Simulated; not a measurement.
# In2O3 (R-3c): Hg in place of In, part 2 of 4

Aim: put Hg in place of In into a supercell of In2O3 (R-3c) with 40 atoms, relax the atoms and find what it costs and how the neighbours respond, in several charge states.

DFT PBE, scalar-relativistic, plane waves, PAW. The steps go on from the part before.

### 7 The log goes on: Hg_In, charge +0, atoms relaxed at the host's cell

The log, continued:

```text
  k-point 1 ↑: bands = ["-104.1600", "-52.6697", "-52.6697", "-52.6442", "-8.8111", "-8.5638", "-8.5623", "-8.5397", "-8.3512", "-8.3384", "-8.3171", "-8.1888", "-8.1537", "-8.1482", "-8.1245", "-8.1157", "-8.0967", "-8.0790", "-8.0735", "-8.0501", "-8.0237", "-8.0198", "-8.0100", "-7.9803", "-7.9300", "-7.9183", "-7.9072", "-7.8892", "-3.8740", "-3.8630", "-3.8601", "-3.8486", "-3.8373", "-3.8262", "-3.8179", "-3.8062", "-3.7980", "-3.7915", "-3.7844", "-3.7726", "-3.7695", "-3.7600", "-3.7494", "-3.7416", "-3.7347", "-3.7289", "-3.7196", "-3.7158", "-3.7036", "-3.6921", "-3.6852", "-3.6812", "-3.6764", "-3.6637", "-3.6552", "-3.6389", "-3.6294", "-3.6173", "-3.6109", "-3.6062", "-3.5985", "-3.5900", "-3.5802", "-3.5724", "-3.5712", "-3.5571", "-3.5550", "-3.5409", "-3.5356", "-3.5292", "-3.5109", "-3.5060", "-3.4952", "-3.4910", "-3.4820", "-3.4748", "-3.4647", "-3.4550", "-3.4435", "-3.4347", "-3.4307", "-3.4132", "-3.4068", "-3.3925", "-3.3843", "-3.3678", "-3.3463", "-3.3371", "-3.2880", "-3.2597", "-3.2235", "-3.2042", "-3.1759", "-3.1663", "-3.1488", "-2.9726", "-2.9295", "-2.8194", "-2.7464", "-2.6621", "-2.6264", "-2.5955", "-2.5537", "2.9130", "2.9916", "3.0476", "3.2366", "3.2732", "3.3774", "3.5230", "3.7375", "3.7560", "3.8517", "3.9306", "3.9877", "4.0799", "4.1273", "4.2372", "4.3031", "4.4998", "4.7805", "4.8420", "5.0640", "5.1191", "5.3200", "5.4341", "5.4987", "5.5553", "5.6105", "5.6695", "5.6976", "5.8459", "5.9079", "6.0806", "6.1362", "6.2339", "6.3214", "6.3768", "6.3975", "6.4339", "6.4926", "6.6048", "6.6304", "6.6860", "6.7198", "6.7908", "6.8130", "6.8616", "7.0670", "7.1630", "7.2056", "7.3616", "7.3827", "7.3865", "7.4232", "7.4469", "7.5276", "7.5660", "7.6707", "7.8025", "7.8292", "7.8678", "7.8818", "7.9062", "7.9303", "8.0042", "8.0198", "8.0405", "8.0569", "8.0984", "8.1359", "8.1752", "8.1867", "8.2076", "8.2394", "8.2585", "8.2831", "8.3694", "8.6383", "8.6570", "10.9996", "12.5739", "12.7503", "12.8037", "13.4838", "13.6897", "13.8513", "13.9803", "14.1626", "14.2023", "14.2534", "14.3002", "14.3250", "14.5626", "14.8425", "15.0599", "15.8571", "15.8749", "16.0974", "16.1907", "16.3443", "16.3854", "16.4289", "16.8268", "16.9051", "17.1318", "17.1531", "17.5740", "17.6812", "18.0549", "18.0850", "18.1109", "18.5197", "18.5570", "18.5698", "18.6672", "18.7038", "18.7346", "18.7827", "18.8302", "18.9440"]
  k-point 0 ↓: bands = ["-104.0539", "-52.5422", "-52.5422", "-52.5306", "-8.7726", "-8.5048", "-8.4974", "-8.4713", "-8.3076", "-8.2970", "-8.2619", "-8.1465", "-8.1291", "-8.1076", "-8.0705", "-8.0685", "-8.0237", "-8.0058", "-8.0004", "-7.9938", "-7.9780", "-7.9468", "-7.9440", "-7.9372", "-7.9369", "-7.8839", "-7.8641", "-7.8417", "-3.8744", "-3.8707", "-3.8585", "-3.8572", "-3.8389", "-3.8189", "-3.8177", "-3.8074", "-3.8035", "-3.7935", "-3.7819", "-3.7618", "-3.7576", "-3.7482", "-3.7407", "-3.7397", "-3.7322", "-3.7163", "-3.7160", "-3.7111", "-3.7069", "-3.6961", "-3.6886", "-3.6712", "-3.6708", "-3.6672", "-3.6633", "-3.6556", "-3.6260", "-3.6249", "-3.6097", "-3.5956", "-3.5863", "-3.5856", "-3.5803", "-3.5631", "-3.5617", "-3.5512", "-3.5449", "-3.5343", "-3.5303", "-3.5251", "-3.5181", "-3.5091", "-3.5013", "-3.4949", "-3.4919", "-3.4752", "-3.4741", "-3.4373", "-3.4358", "-3.4350", "-3.4261", "-3.4246", "-3.4169", "-3.3927", "-3.3787", "-3.3753", "-3.3525", "-3.3514", "-3.3502", "-3.3374", "-3.2122", "-3.1880", "-3.1365", "-3.1264", "-3.1118", "-2.9175", "-2.9127", "-2.8535", "-2.7140", "-2.6625", "-2.6088", "-2.5906", "-2.5566", "3.0369", "3.0760", "3.0893", "3.2779", "3.2896", "3.3172", "3.5200", "3.7644", "3.8316", "3.9711", "4.1012", "4.1106", "4.1211", "4.2670", "4.3214", "4.3816", "4.5959", "4.7874", "4.8185", "4.9038", "4.9744", "5.0381", "5.4486", "5.4749", "5.4817", "5.8465", "5.8503", "5.9110", "5.9603", "5.9781", "6.1079", "6.1698", "6.2342", "6.3090", "6.3454", "6.5095", "6.5255", "6.5493", "6.7682", "6.7700", "6.7820", "6.8293", "6.8844", "6.9453", "6.9474", "7.0873", "7.1492", "7.1874", "7.2308", "7.2414", "7.2541", "7.3300", "7.3432", "7.6090", "7.6286", "7.6586", "7.8089", "7.8194", "7.8770", "8.0250", "8.0274", "8.0275", "8.0510", "8.1358", "8.1763", "8.1822", "8.1843", "8.2058", "8.2187", "8.2313", "8.2554", "8.2667", "8.3104", "8.3433", "8.3566", "8.9436", "8.9659", "10.8389", "12.8620", "13.0168", "13.0465", "13.5046", "13.7077", "13.7868", "13.8143", "13.8467", "13.8793", "13.9135", "14.4216", "14.5608", "14.5760", "14.6032", "15.4812", "15.5781", "15.6212", "15.6433", "16.7702", "16.8298", "16.8350", "16.8522", "17.3998", "17.5271", "17.5404", "17.6360", "17.6757", "17.6927", "17.7978", "17.8433", "17.8750", "18.1134", "18.1183", "18.2253", "18.2281", "18.2369", "18.5111", "18.5111", "18.5479", "19.1457"]
  k-point 1 ↓: bands = ["-104.0539", "-52.5422", "-52.5422", "-52.5306", "-8.7631", "-8.5129", "-8.5097", "-8.4815", "-8.2982", "-8.2921", "-8.2531", "-8.1148", "-8.1114", "-8.0946", "-8.0790", "-8.0715", "-8.0502", "-8.0327", "-8.0080", "-7.9982", "-7.9870", "-7.9816", "-7.9545", "-7.9343", "-7.8909", "-7.8792", "-7.8527", "-7.8395", "-3.8735", "-3.8626", "-3.8593", "-3.8478", "-3.8365", "-3.8258", "-3.8172", "-3.8056", "-3.7975", "-3.7910", "-3.7836", "-3.7716", "-3.7688", "-3.7594", "-3.7489", "-3.7407", "-3.7340", "-3.7282", "-3.7189", "-3.7151", "-3.7028", "-3.6912", "-3.6843", "-3.6806", "-3.6758", "-3.6628", "-3.6542", "-3.6380", "-3.6286", "-3.6161", "-3.6102", "-3.6058", "-3.5980", "-3.5893", "-3.5795", "-3.5721", "-3.5707", "-3.5567", "-3.5545", "-3.5404", "-3.5353", "-3.5286", "-3.5106", "-3.5055", "-3.4947", "-3.4904", "-3.4814", "-3.4744", "-3.4643", "-3.4545", "-3.4430", "-3.4343", "-3.4304", "-3.4130", "-3.4060", "-3.3908", "-3.3835", "-3.3650", "-3.3451", "-3.3328", "-3.2834", "-3.2560", "-3.2196", "-3.1991", "-3.1725", "-3.1614", "-3.1449", "-2.9649", "-2.9215", "-2.8077", "-2.7376", "-2.6501", "-2.6205", "-2.5909", "-2.5467", "2.9593", "3.1002", "3.1583", "3.3065", "3.3551", "3.4086", "3.5608", "3.7685", "3.7896", "3.8759", "3.9523", "4.0136", "4.1158", "4.1567", "4.2931", "4.3463", "4.5409", "4.8096", "4.8812", "5.0966", "5.1456", "5.3495", "5.4643", "5.5283", "5.5839", "5.6495", "5.7040", "5.7379", "5.8843", "5.9420", "6.1101", "6.1694", "6.2705", "6.3554", "6.4123", "6.4370", "6.4767", "6.5255", "6.6373", "6.6842", "6.7212", "6.7476", "6.8281", "6.8802", "6.9380", "7.1140", "7.2059", "7.2699", "7.4063", "7.4254", "7.4436", "7.4696", "7.4882", "7.5844", "7.6238", "7.7087", "7.8328", "7.8605", "7.9005", "7.9322", "7.9579", "7.9822", "8.0300", "8.0539", "8.0744", "8.0964", "8.1452", "8.1705", "8.2078", "8.2193", "8.2481", "8.2739", "8.2858", "8.3202", "8.4054", "8.9151", "8.9334", "11.0328", "12.6412", "12.7808", "12.8283", "13.5422", "13.7210", "13.8698", "14.0087", "14.1777", "14.2143", "14.2707", "14.3170", "14.3397", "14.5822", "14.8613", "15.0793", "15.8693", "15.8861", "16.1074", "16.2033", "16.3551", "16.3965", "16.4413", "16.8378", "16.9186", "17.1425", "17.1658", "17.5886", "17.6995", "18.0699", "18.1031", "18.1311", "18.5323", "18.5729", "18.5839", "18.6784", "18.7128", "18.7532", "18.7965", "18.8489", "18.9516"]
--- Relaxed structure (5 steps of the walk, 5 accepted, 0 SCFs on fresh bases) ---
  F+E_penalty+E_count = -111396.85979348 eV   max|allowed force component| = 8.470e-3 eV/Å
  atoms:
    - { symbol: Hg, position: [0.6382710601573744, 0.6382710601573744, 0.6382710601573746] }
    - { symbol: In, position: [0.1425176467919189, 0.14214575041971148, 0.6422954442687014] }
    - { symbol: In, position: [0.14214575041971156, 0.6422954442687016, 0.14251764679191903] }
    - { symbol: In, position: [0.6422954442687017, 0.14251764679191897, 0.1421457504197115] }
    - { symbol: In, position: [0.8557273115653722, 0.8557273115653722, 0.8557273115653721] }
    - { symbol: In, position: [0.35428293050554527, 0.3561913993565454, 0.8587882883752216] }
    - { symbol: In, position: [0.35619139935654537, 0.8587882883752216, 0.35428293050554516] }
    - { symbol: In, position: [0.8587882883752216, 0.35428293050554516, 0.35619139935654537] }
    - { symbol: In, position: [0.35728850775359194, 0.35728850775359194, 0.357288507753592] }
    - { symbol: In, position: [0.8578363183275142, 0.8577139355890167, 0.35562082503579856] }
    - { symbol: In, position: [0.8577139355890168, 0.3556208250357987, 0.8578363183275143] }
    - { symbol: In, position: [0.3556208250357985, 0.8578363183275142, 0.8577139355890167] }
    - { symbol: In, position: [0.14269684860864745, 0.14269684860864745, 0.1426968486086474] }
    - { symbol: In, position: [0.642920858524302, 0.6411297139675856, 0.1433136955205831] }
    - { symbol: In, position: [0.6411297139675854, 0.14331369552058326, 0.642920858524302] }
    - { symbol: In, position: [0.14331369552058315, 0.642920858524302, 0.6411297139675854] }
    - { symbol: O, position: [0.6018821142974513, 0.25102828773866226, 0.39841154379027455] }
    - { symbol: O, position: [0.10124235103100299, 0.7498505908906006, 0.3967853421361036] }
    - { symbol: O, position: [0.10183203547860059, 0.24901540563874275, 0.8983741225830728] }
    - { symbol: O, position: [0.6001137222671409, 0.7574991306984421, 0.9054632430338012] }
    - { symbol: O, position: [0.2510282877386623, 0.39841154379027466, 0.6018821142974513] }
    - { symbol: O, position: [0.757499130698442, 0.9054632430338012, 0.6001137222671407] }
    - { symbol: O, position: [0.7498505908906004, 0.3967853421361036, 0.10124235103100282] }
    - { symbol: O, position: [0.24901540563874278, 0.898374122583073, 0.10183203547860054] }
    - { symbol: O, position: [0.39841154379027455, 0.6018821142974513, 0.2510282877386623] }
    - { symbol: O, position: [0.898374122583073, 0.10183203547860059, 0.24901540563874272] }
    - { symbol: O, position: [0.9054632430338012, 0.6001137222671407, 0.757499130698442] }
    - { symbol: O, position: [0.3967853421361036, 0.10124235103100288, 0.7498505908906005] }
    - { symbol: O, position: [0.3870400191532266, 0.7593274123914533, 0.601467803635484] }
    - { symbol: O, position: [0.8988791636367551, 0.25139267330416226, 0.6017325736058861] }
    - { symbol: O, position: [0.8990311284438348, 0.750997403559464, 0.1004061397361331] }
    - { symbol: O, position: [0.3977803757651386, 0.24896597462038694, 0.10274090779675008] }
    - { symbol: O, position: [0.6014678036354841, 0.3870400191532268, 0.7593274123914534] }
    - { symbol: O, position: [0.10040613973613327, 0.8990311284438348, 0.7509974035594641] }
    - { symbol: O, position: [0.1027409077967501, 0.3977803757651385, 0.24896597462038686] }
    - { symbol: O, position: [0.6017325736058863, 0.8988791636367552, 0.2513926733041623] }
    - { symbol: O, position: [0.7593274123914533, 0.6014678036354842, 0.3870400191532267] }
    - { symbol: O, position: [0.2489659746203869, 0.10274090779675013, 0.39778037576513847] }
    - { symbol: O, position: [0.2513926733041623, 0.6017325736058863, 0.8988791636367552] }
    - { symbol: O, position: [0.7509974035594642, 0.10040613973613333, 0.899031128443835] }
--- Löwdin populations: 40 sites ---
  site symbol       q [e]    m [muB]
     0     Hg     18.4846     0.1241
     1     In     11.8354    -0.0013
     2     In     11.8354    -0.0013
     3     In     11.8354    -0.0013
     4     In     11.8675    -0.0057
     5     In     11.8474    -0.0030
     6     In     11.8474    -0.0030
     7     In     11.8474    -0.0030
     8     In     11.8439    -0.0006
     9     In     11.8579    -0.0045
    10     In     11.8579    -0.0045
    11     In     11.8579    -0.0045
    12     In     11.8364    -0.0006
    13     In     11.8417    -0.0041
    14     In     11.8417    -0.0041
    15     In     11.8417    -0.0041
    16      O      6.7353     0.0014
    17      O      6.7337     0.0057
    18      O      6.7343     0.0042
    19      O      6.7389     0.1256
    20      O      6.7353     0.0014
    21      O      6.7389     0.1256
    22      O      6.7337     0.0057
    23      O      6.7343     0.0042
    24      O      6.7353     0.0014
    25      O      6.7343     0.0042
    26      O      6.7389     0.1256
    27      O      6.7337     0.0057
    28      O      6.7572     0.1286
    29      O      6.7320     0.0123
    30      O      6.7275     0.0277
    31      O      6.7339     0.0039
    32      O      6.7572     0.1286
    33      O      6.7275     0.0277
    34      O      6.7339     0.0039
    35      O      6.7320     0.0123
    36      O      6.7572     0.1286
    37      O      6.7339     0.0039
    38      O      6.7320     0.0123
    39      O      6.7275     0.0277
  spilling = 0.003180 (of n_electrons = 359.000000)
```

It took 74 s on 8 threads of Arm Neoverse V2, shared host; peak memory 2.5 GiB.

The steps of the relaxation:

| step | energy from step 1 (eV/cell) | largest force component (eV/Å) |
| --- | --- | --- |
| 1 | 0.0000 | 1.1755 |
| 2 | -0.2832 | 0.1819 |
| 3 | -0.3010 | 0.0868 |
| 4 | -0.3041 | 0.0511 |
| 5 | -0.3052 | 0.0085 |

Step 1 is the start.

The largest move, 0.12 Å, is shared by several atoms, O37 among them.

Result: free energy -111396.860 eV, no gap on the mesh, cell moment 1.00 μB.

Density in a lattice plane of the grid's cell (edges 8.10 and 8.10 Å, at 0.638 of the third edge), which holds Hg and In.

Ten even steps from ' ' (0.04 e/Å³) to '@' (15.14 e/Å³):
```
          ......                                
          ::--::                                
          ..::..                                
                                          ..::  
                                          ::--..
    ..--::..                --++==..      ....  
    --##**::              ..++@@%%==            
    ::====::              ..==####--            
      ....                  ..::::              
                                                
                                    ..          
                                  ..--::        
                                  ..::::        
                  ....                          
                ..----..                        
    ..----..      ....      ..----..            
    --##**::                --##**::            
    ::====..                ::====..            
                                                
                                                
```
Columns run along the first of these edges and rows up along the second, over one cell in 24 and 20 even steps from the bottom left corner. Atoms in the plane (fractional): Hg at (0.64, 0.64), In at (0.14, 0.14), In at (0.64, 0.14), In at (0.14, 0.64).

ELF in the same plane.

Values, 12 rows by 12 columns:
```
0.04 0.14 0.78 0.66 0.79 0.09 0.19 0.62 0.44 0.04 0.08 0.12
0.42 0.07 0.63 0.81 0.67 0.07 0.08 0.23 0.15 0.06 0.67 0.81
0.63 0.17 0.19 0.14 0.07 0.04 0.14 0.33 0.35 0.13 0.80 0.66
0.22 0.08 0.01 0.21 0.25 0.34 0.22 0.54 0.60 0.33 0.42 0.76
0.11 0.19 0.06 0.20 0.38 0.53 0.19 0.50 0.54 0.32 0.07 0.10
0.12 0.21 0.15 0.08 0.10 0.16 0.09 0.22 0.20 0.35 0.27 0.03
0.22 0.68 0.51 0.05 0.07 0.09 0.03 0.08 0.70 0.72 0.81 0.12
0.10 0.42 0.28 0.07 0.66 0.79 0.36 0.06 0.62 0.80 0.74 0.11
0.08 0.20 0.21 0.15 0.81 0.65 0.56 0.19 0.20 0.19 0.10 0.05
0.13 0.08 0.01 0.20 0.62 0.79 0.24 0.07 0.01 0.21 0.25 0.48
0.19 0.19 0.08 0.18 0.08 0.15 0.12 0.20 0.08 0.20 0.39 0.67
0.11 0.11 0.20 0.58 0.35 0.03 0.11 0.20 0.13 0.08 0.10 0.22
```
Columns run along the first of these edges and rows up along the second, over one cell in 12 and 12 even steps from the bottom left corner. Atoms in the plane (fractional): Hg at (0.64, 0.64), In at (0.14, 0.14), In at (0.64, 0.14), In at (0.14, 0.64).

Both are smooth fields of the valence electrons: close to the nuclei they are not physical.

Spin density (up less down) in a lattice plane of the grid's cell (edges 8.10 and 8.10 Å, at 0.638 of the third edge), which holds Hg and In.

Ten even steps from ' ' (0.00 e/Å³) to '@' (0.11 e/Å³):
```
                                                
              ..                                
                                            ....
..                                          ++++
..                          ..::        ==@@--==
                            ==%%----    ::##--  
                          ::##@@%%%%::    ..    
                          --##%%%%::            
                            ..==**..            
                                                
                                ..==++..        
                                ..****::        
                                    ++%%::      
                                    ::--..      
                                                
                                                
                                                
                                                
                                                
                                                
```
Columns run along the first of these edges and rows up along the second, over one cell in 24 and 20 even steps from the bottom left corner. Atoms in the plane (fractional): Hg at (0.64, 0.64), In at (0.14, 0.14), In at (0.64, 0.14), In at (0.14, 0.64).

Outside the cores ELF peaks at 0.85 in the shell around O, 0.6 Å from O; 0.85 beside O, off the lines to its neighbours, 0.6 Å from O.

(Part 2 of 4 ends here.)
